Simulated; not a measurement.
# SrMg (P-3m1) in the unnamed code: convergence with wavefunction cutoff

Aim: find how far wavefunction cutoff must go before the results for SrMg settle, at PBEsol. This setting moves, with any that are tied to it; all else stays.

Everything below comes from runs of the unnamed code. Logs are shortened: lines on timing, memory, paths and dates and some standing lists are left out, and cuts for length are marked.

**1. Starting point**

It takes space group P-3m1 (No. 164, trigonal). Conventional cell: a = 4.070 Å, b = 4.070 Å, c = 11.110 Å, α = 90.00°, β = 90.00°, γ = 120.00°. Sr (site symmetry 3m) has 3 Mg at 3.61 Å and 6 Sr at 4.07 Å as nearest neighbours. Mg (site symmetry 3m) is surrounded by 3 Mg at 3.11 Å.

The cell comes from a database or a generator and needn't be the stable form of this composition.

**2. With wavefunction cutoff 400 eV**

Input file input.yaml:

```yaml
crystal:
  lattice:
    - [4.0701833573, 0.0, 0.0]
    - [-2.0350916787, 3.5248821855, 0.0]
    - [0.0, 0.0, 11.109896]
  atoms:
    - { symbol: Sr, position: [0.3333333333, 0.6666666667, 0.838632] }
    - { symbol: Sr, position: [0.6666666667, 0.3333333333, 0.161368] }
    - { symbol: Mg, position: [0.6666666667, 0.3333333333, 0.591502] }
    - { symbol: Mg, position: [0.3333333333, 0.6666666667, 0.408498] }
hamiltonian:
  xc: pbesol
  pseudopotentials: { kind: paw, source: jth, xc_functional: pbe }
kpoints:
  mp_grid: { grid: [6, 6, 2] }
scf:
  occupations: { method: gaussian, width: 0.05 }
output:
  forces: true
  stress: true
  eigenvalues: true
basis:
  ecutwfc: "400 eV"
```

Potentials or basis: JTH PAW.

Run with:

```bash
$ dft run input.yaml --threads 2 --pin off --max-ram 5632MiB --backend cpu --events-out ev --progress --plain --runs-dir out
```

What it wrote:

```text
Warning: basis.ecutwfc = 400 eV is below the records' recommended 900 eV, and the density's cutoff is lower with it unless basis.ecutrho_ratio is high enough to keep the records' density cutoff: compare with a run at a higher cutoff
Warning: the checks of this Sr dataset prove no rule for summing its radial tables, as where they were carried onto another mesh than they were made on, and Gregory's rule is taken, under which a leading mesh point left out moves its sums only by what lay on the interval it spanned. That does not make them correct, and they differ from Quantum ESPRESSO's on this file; a re-export a fraction of a mesh step off can move them. hamiltonian.pseudopotentials.radial_quadrature: simpson_from_first_knot sums it by `pw.x`'s rule; on a PAW file no value gives `pw.x`'s numbers. What more to know: hamiltonian.pseudopotentials.radial_quadrature, in the input reference
Warning: the checks of this Mg dataset prove no rule for summing its radial tables, as where they were carried onto another mesh than they were made on, and Gregory's rule is taken, under which a leading mesh point left out moves its sums only by what lay on the interval it spanned. That does not make them correct, and they differ from Quantum ESPRESSO's on this file; a re-export a fraction of a mesh step off can move them. hamiltonian.pseudopotentials.radial_quadrature: simpson_from_first_knot sums it by `pw.x`'s rule; on a PAW file no value gives `pw.x`'s numbers. What more to know: hamiltonian.pseudopotentials.radial_quadrature, in the input reference
Warning: RAYON_NUM_THREADS=2 ignored (pool sized by the plan → 2); use --threads N
Engine: dft, aarch64-unknown-linux-gnu
Pseudopotentials: kind: paw
Pseudopotential: Sr, paw, valence charge 10, recommended cutoff 690 eV (normal), Sr.paw
Pseudopotential: Mg, paw, valence charge 10, recommended cutoff 900 eV (normal), Mg.paw
Functional definition: PBEsol
  exchange = pbesol_x
  correlation = pbesol_c
Crystal: 4 atoms, lattice volume = 159.393 Å³
Basis set: ecut = 400 eV, 2929 PW (Γ), exchange–correlation on 54×54×150 points (8 copies of the dense FFT grid, shifted against one another)
Bands: 24, of which v1, the nominal top of the filled ones, is band 20 counted from 1 (19 counted from 0)
Symmetry: 12 space group operations
Space group: P-3m1 (ITA 164), of the structure as read, at distance tolerance 5.4e-5 Å
k-points: 14 of 72
Non-local potential: Sr, projectors of the file, l = 0: 2, l = 1: 2, l = 2: 2
Non-local potential: Mg, projectors of the file, l = 0: 2, l = 1: 2
PAW form: soft (Blöchl's): semilocal exchange-correlation on the pseudo side does not see the compensation charge
PAW frozen core: Sr, regenerated for the run's functional, and the local potential with it (the file was generated under x = pbe(κ = 0.804, μ = 0.2195149727645171), c = pbe(β = 0.06672455060314922))
PAW frozen core: Mg, regenerated for the run's functional, and the local potential with it (the file was generated under x = pbe(κ = 0.804, μ = 0.2195149727645171), c = pbe(β = 0.06672455060314922))
PAW one-centre angular grid: Sr, 590 points (default); XC on 64 Gauss nodes
PAW one-centre angular grid: Mg, 110 points (default); XC on 64 Gauss nodes
Initial density: superposition of atomic densities (chi_scale 0.1, normalization cell, long waves kept (reshape's long-wave potential 0.53 eV rms))
Initial wavefunctions: pseudopotential atomic-orbital guess
Functional: x = pbesol(κ = 0.804, μ = 0.12345679012345678), c = pbesol(β = 0.046)
SCF iter   1: F=—  HF=-10803.813761 eV  |F-HF|=—  |Δ(HF+E_count)|=         —  Δρ=2.81e-2  dr2=2.63e1  ethr=3.10e-3  ⟨swp⟩=6.9  Hψ=1679  notcnv=0
preconditioner: auto → Kerker (q_TF=auto, 2.167 Å⁻¹)  [metal: Δε(μ)=0.025 eV  Ē_g=2.416 eV  σ=0.050 eV  W_gap=0.26  n_scr=36 (ndim 8)  ℏωp=8.3 eV  f_vac=0.000  D(μ)=7.21/eV (n_scr^D=52)]
SCF iter   2: F=—  HF=-10802.381312 eV  |F-HF|=—  |Δ(HF+E_count)|=    1.43e0  Δρ=1.87e-2  dr2=1.17e1  ethr=3.10e-3  ⟨swp⟩=2.6  Hψ=509  notcnv=0  defer=1
preconditioner: auto → Resta (q_TF=auto, 2.167 Å⁻¹)  ε∞=12.5  [insulator: Δε(μ)=0.109 eV  Ē_g=2.458 eV  σ=0.050 eV  W_gap=0.84  n_scr=36 (ndim 8)  ℏωp=8.3 eV  f_vac=0.000  D(μ)=2.92/eV (n_scr^D=12)  ε∞_Penn≈12.5]
SCF iter   3: F=—  HF=-10801.403127 eV  |F-HF|=—  |Δ(HF+E_count)|=   9.78e-1  Δρ=3.99e-3  dr2=1.99e-1  ethr=3.10e-3  ⟨swp⟩=3.3  Hψ=637  notcnv=0  defer=1
SCF iter   4: F=—  HF=-10801.382786 eV  |F-HF|=—  |Δ(HF+E_count)|=   2.03e-2  Δρ=1.77e-3  dr2=1.41e-2  ethr=4.96e-4  ⟨swp⟩=2.0  Hψ=468  notcnv=0  defer=1
SCF iter   5: F=—  HF=-10801.380287 eV  |F-HF|=—  |Δ(HF+E_count)|=   2.50e-3  Δρ=3.89e-4  dr2=3.21e-3  ethr=3.53e-5  ⟨swp⟩=2.1  Hψ=377  notcnv=0  defer=1
SCF iter   6: F=—  HF=-10801.379993 eV  |F-HF|=—  |Δ(HF+E_count)|=   2.94e-4  Δρ=1.26e-4  dr2=3.60e-4  ethr=8.03e-6  ⟨swp⟩=1.5  Hψ=350  notcnv=0  defer=1
SCF iter   7: F=—  HF=-10801.379965 eV  |F-HF|=—  |Δ(HF+E_count)|=   2.81e-5  Δρ=3.06e-5  dr2=6.35e-6  ethr=9.00e-7  ⟨swp⟩=2.0  Hψ=369  notcnv=0  defer=1
SCF iter   8: F=—  HF=-10801.380099 eV  |F-HF|=—  |Δ(HF+E_count)|=   1.33e-4  Δρ=1.25e-5  dr2=9.19e-7  ethr=1.59e-8  ⟨swp⟩=3.1  Hψ=612  notcnv=0  defer=1
SCF iter   9: F=-10801.380098 eV  HF=-10801.380098 eV  |F-HF|=1.65e-8  |Δ(HF+E_count)|=   1.59e-7  Δρ=2.34e-6  dr2=3.10e-8  ethr=2.50e-10  ⟨swp⟩=5.9  Hψ=1663  notcnv=0
SCF 1 converged in 9 iterations: F = -10801.380098 eV  dr2 = 3.10e-8
SCF converged after 9 iterations
Free energy (F): -10801.380098 eV
Harris-Foulkes:  -10801.380098 eV  (|F-HF|=1.65e-8)
Internal energy: -10801.377119 eV  (E = F + TS)
E sigma→0 (E₀):  -10801.378609 eV
Entropy (-TS):   -0.002979 eV (-0.745 meV/atom)
Fermi energy:    5.101007 eV
--- Per-component energies (eV) ---
  E_band       = -992.578905
  E_kinetic    = 693.482000
  E_local      = -4269.198066  (includes V_loc(G=0)·N_el)
  E_nonlocal   = -476.908960
  E_hartree    = 1449.252275
  E_xc         = -430.400550
  E_vxc        = -448.265462  (∫ρ·V_xc dr)
  E_paw        = -5464.844167  (= ΣΔE_a)
  E_vpaw       = 609.820088  (= ΣTr[D̂ρ^β])
  E_aug_tail   = -0.008855  (compensation charges beyond the density's cutoff)
  E_ewald      = -2303.140809
  E_core_change = 0.390014  (= ΣΔE_core)
  E_smearing   = -0.002979  (= −TS)
  E_closure    = -0.000000  (closes the sum)
  Σ components = -10801.380098   (vs F -10801.380098, Δ=0.00e0)
--- Forces (eV/Å), atoms counted from 1 ---
  atom   1  Sr     0.00000000     0.00000000     0.07548323
  atom   2  Sr    -0.00000000    -0.00000000    -0.07548323
  atom   3  Mg     0.00000000     0.00000000    -0.02299111
  atom   4  Mg    -0.00000000    -0.00000000     0.02299111
  max |Σ_I F_I| component: 9.25e-18 eV/Å
--- Stress (GPa, compression-positive) ---
       -0.755352       0.000000      -0.000000
        0.000000      -0.755352      -0.000000
       -0.000000      -0.000000      -0.364719
  P = ⅓ Tr σ = -0.6251 GPa (-6.251 kbar)
--- Band table (eV; the first three rows and the last of 14) ---
  k-point 0: bands = ["-70.7988", "-70.7968", "-37.7384", "-37.7384", "-37.7355", "-37.7309", "-37.7309", "-37.7225", "-31.1826", "-31.1758", "-13.2445", "-13.1406", "-13.0880", "-13.0880", "-13.0772", "-13.0772", "0.0002", "1.8639", "2.1010", "4.6852", "5.4995", "7.2293", "7.5783", "7.5783"]
  k-point 1: bands = ["-70.7988", "-70.7968", "-37.7386", "-37.7386", "-37.7352", "-37.7310", "-37.7310", "-37.7222", "-31.1826", "-31.1758", "-13.2443", "-13.1406", "-13.0881", "-13.0881", "-13.0772", "-13.0772", "0.0640", "1.3001", "3.2009", "3.6470", "6.3696", "6.6877", "7.5752", "7.5752"]
  k-point 2: bands = ["-70.7986", "-70.7969", "-37.7389", "-37.7387", "-37.7364", "-37.7306", "-37.7295", "-37.7226", "-31.1777", "-31.1717", "-13.2305", "-13.1606", "-13.1399", "-13.1277", "-13.1041", "-13.0906", "0.3426", "2.2252", "2.5097", "5.0412", "5.4649", "6.7941", "7.0487", "7.5422"]
  k-point 13: bands = ["-70.7975", "-70.7975", "-37.7403", "-37.7391", "-37.7391", "-37.7297", "-37.7245", "-37.7245", "-31.1586", "-31.1586", "-13.2683", "-13.2643", "-13.2643", "-13.2419", "-13.1428", "-13.1428", "3.5877", "3.5877", "4.3991", "4.9270", "4.9270", "5.2313", "5.5921", "5.9843"]
```

Wall time 1.5 s (2 threads of Arm Neoverse V1, shared host); peak memory 0.34 GiB.

Results:

```
Free energy            : -10801.3801 eV
Pressure               : -0.6 GPa
Largest force          : 0.075 eV/Å
Band gap on the k mesh : none (metal or under the smearing width)
```

**3. With wavefunction cutoff 500 eV**

Changes to input.yaml since step 2:

```diff
@@ -22,2 +22,2 @@
 basis:
-  ecutwfc: "400 eV"
+  ecutwfc: "500 eV"
```

Potentials or basis: JTH PAW.

Run with:

```bash
$ dft run input.yaml --threads 2 --pin off --max-ram 5632MiB --backend cpu --events-out ev --progress --plain --runs-dir out
```

It took 2.1 s on 2 threads of Arm Neoverse V1, shared host; peak memory 0.39 GiB.

Results:

| Property | Result |
| --- | --- |
| Free energy | -10801.4718 eV |
| Pressure | -0.6 GPa |
| Largest force | 0.076 eV/Å |
| Band gap on the k mesh | none (metal or under the smearing width) |

**4. With wavefunction cutoff 600 eV**

Changes to input.yaml since step 3:

```diff
@@ -22,2 +22,2 @@
 basis:
-  ecutwfc: "500 eV"
+  ecutwfc: "600 eV"
```

Run with:

```bash
$ dft run input.yaml --threads 2 --pin off --max-ram 5632MiB --backend cpu --events-out ev --progress --plain --runs-dir out
```

Run time: 2.7 s. Hardware: 2 threads of Arm Neoverse V1, shared host; peak memory 0.44 GiB.

Results:

| Item | Value |
| --- | --- |
| Free energy | -10801.4923 eV |
| Pressure | -0.6 GPa |
| Largest force | 0.075 eV/Å |
| Band gap on the k mesh | none (metal or under the smearing width) |

**5. With wavefunction cutoff 700 eV**

Changes to input.yaml since step 4:

```diff
@@ -22,2 +22,2 @@
 basis:
-  ecutwfc: "600 eV"
+  ecutwfc: "700 eV"
```

Run with:

```bash
$ dft run input.yaml --threads 2 --pin off --max-ram 5632MiB --backend cpu --events-out ev --progress --plain --runs-dir out
```

It took 2.8 s on 2 threads of Arm Neoverse V1, shared host; peak memory 0.48 GiB.

Results:

```
Free energy            : -10801.4965 eV
Pressure               : -0.6 GPa
Largest force          : 0.075 eV/Å
Band gap on the k mesh : none (metal or under the smearing width)
```

**6. With wavefunction cutoff 850 eV**

Changes to input.yaml since step 5:

```diff
@@ -22,2 +22,2 @@
 basis:
-  ecutwfc: "700 eV"
+  ecutwfc: "850 eV"
```

Potentials or basis: JTH PAW.

Run with:

```bash
$ dft run input.yaml --threads 2 --pin off --max-ram 5632MiB --backend cpu --events-out ev --progress --plain --runs-dir out
```

Run time: 3.7 s. Hardware: 2 threads of Arm Neoverse V1, shared host; peak memory 0.56 GiB.

Results (log left out):

```yaml
Free_energy: -10801.5027 eV
Pressure: -0.6 GPa
Largest_force: 0.075 eV/Å
Band_gap_on_the_k_mesh: none (metal or under the smearing width)
```

**7. With wavefunction cutoff 1000 eV**

Changes to input.yaml since step 6:

```diff
@@ -22,2 +22,2 @@
 basis:
-  ecutwfc: "850 eV"
+  ecutwfc: "1000 eV"
```

Run with:

```bash
$ dft run input.yaml --threads 2 --pin off --max-ram 5632MiB --backend cpu --events-out ev --progress --plain --runs-dir out
```

Run time: 4.7 s. Hardware: 2 threads of Arm Neoverse V1, shared host; peak memory 0.67 GiB.

The run converged. Its results:

```yaml
Free_energy: -10801.5045 eV
Pressure: -0.6 GPa
Largest_force: 0.075 eV/Å
Band_gap_on_the_k_mesh: none (metal or under the smearing width)
```

**8. With wavefunction cutoff 1200 eV**

Changes to input.yaml since step 7:

```diff
@@ -22,2 +22,2 @@
 basis:
-  ecutwfc: "1000 eV"
+  ecutwfc: "1200 eV"
```

Run with:

```bash
$ dft run input.yaml --threads 2 --pin off --max-ram 5632MiB --backend cpu --events-out ev --progress --plain --runs-dir out
```

Run time: 5.9 s. Hardware: 2 threads of Arm Neoverse V1, shared host; peak memory 0.77 GiB.

Results (log left out):

| Quantity | Value |
| --- | --- |
| Free energy | -10801.5054 eV |
| Pressure | -0.6 GPa |
| Largest force | 0.075 eV/Å |
| Band gap on the k mesh | none (metal or under the smearing width) |

**9. With wavefunction cutoff 1400 eV**

Changes to input.yaml since step 8:

```diff
@@ -22,2 +22,2 @@
 basis:
-  ecutwfc: "1200 eV"
+  ecutwfc: "1400 eV"
```

Potentials or basis: JTH PAW.

Run with:

```bash
$ dft run input.yaml --threads 2 --pin off --max-ram 5632MiB --backend cpu --events-out ev --progress --plain --runs-dir out
```

Run time: 8.1 s. Hardware: 2 threads of Arm Neoverse V1, shared host; peak memory 0.92 GiB.

Results (log left out):

```
Free energy            : -10801.5060 eV
Pressure               : -0.6 GPa
Largest force          : 0.075 eV/Å
Band gap on the k mesh : none (metal or under the smearing width)
```

**10. With wavefunction cutoff 1700 eV**

Changes to input.yaml since step 9:

```diff
@@ -22,2 +22,2 @@
 basis:
-  ecutwfc: "1400 eV"
+  ecutwfc: "1700 eV"
```

Run with:

```bash
$ dft run input.yaml --threads 2 --pin off --max-ram 5632MiB --backend cpu --events-out ev --progress --plain --runs-dir out
```

Run time: 10 s. Hardware: 2 threads of Arm Neoverse V1, shared host; peak memory 1.2 GiB.

Results (log left out):

```
Free energy            : -10801.5062 eV
Pressure               : -0.6 GPa
Largest force          : 0.075 eV/Å
Band gap on the k mesh : none (metal or under the smearing width)
```

**11. The series at a glance**

| wavefunction cutoff | energy less the tightest run, at zero smearing (meV/atom) | SCF cycles | CPU time (s) | peak memory (GiB) |
| --- | --- | --- | --- | --- |
| 400 eV | 31.52 | 9 | 2.9 | 0.34 |
| 500 eV | 8.61 | 9 | 4 | 0.39 |
| 600 eV | 3.47 | 9 | 5.2 | 0.44 |
| 700 eV | 2.42 | 9 | 5.3 | 0.48 |
| 850 eV | 0.88 | 9 | 7.2 | 0.56 |
| 1000 eV | 0.42 | 9 | 9.2 | 0.67 |
| 1200 eV | 0.19 | 9 | 11 | 0.77 |
| 1400 eV | 0.04 | 9 | 16 | 0.92 |
| 1700 eV | 0.00 | 9 | 20 | 1.2 |

Against the tightest run, the energy stays within 1 meV/atom from 850 eV on. The tightest run that finished is the yardstick and may itself not be fully converged.
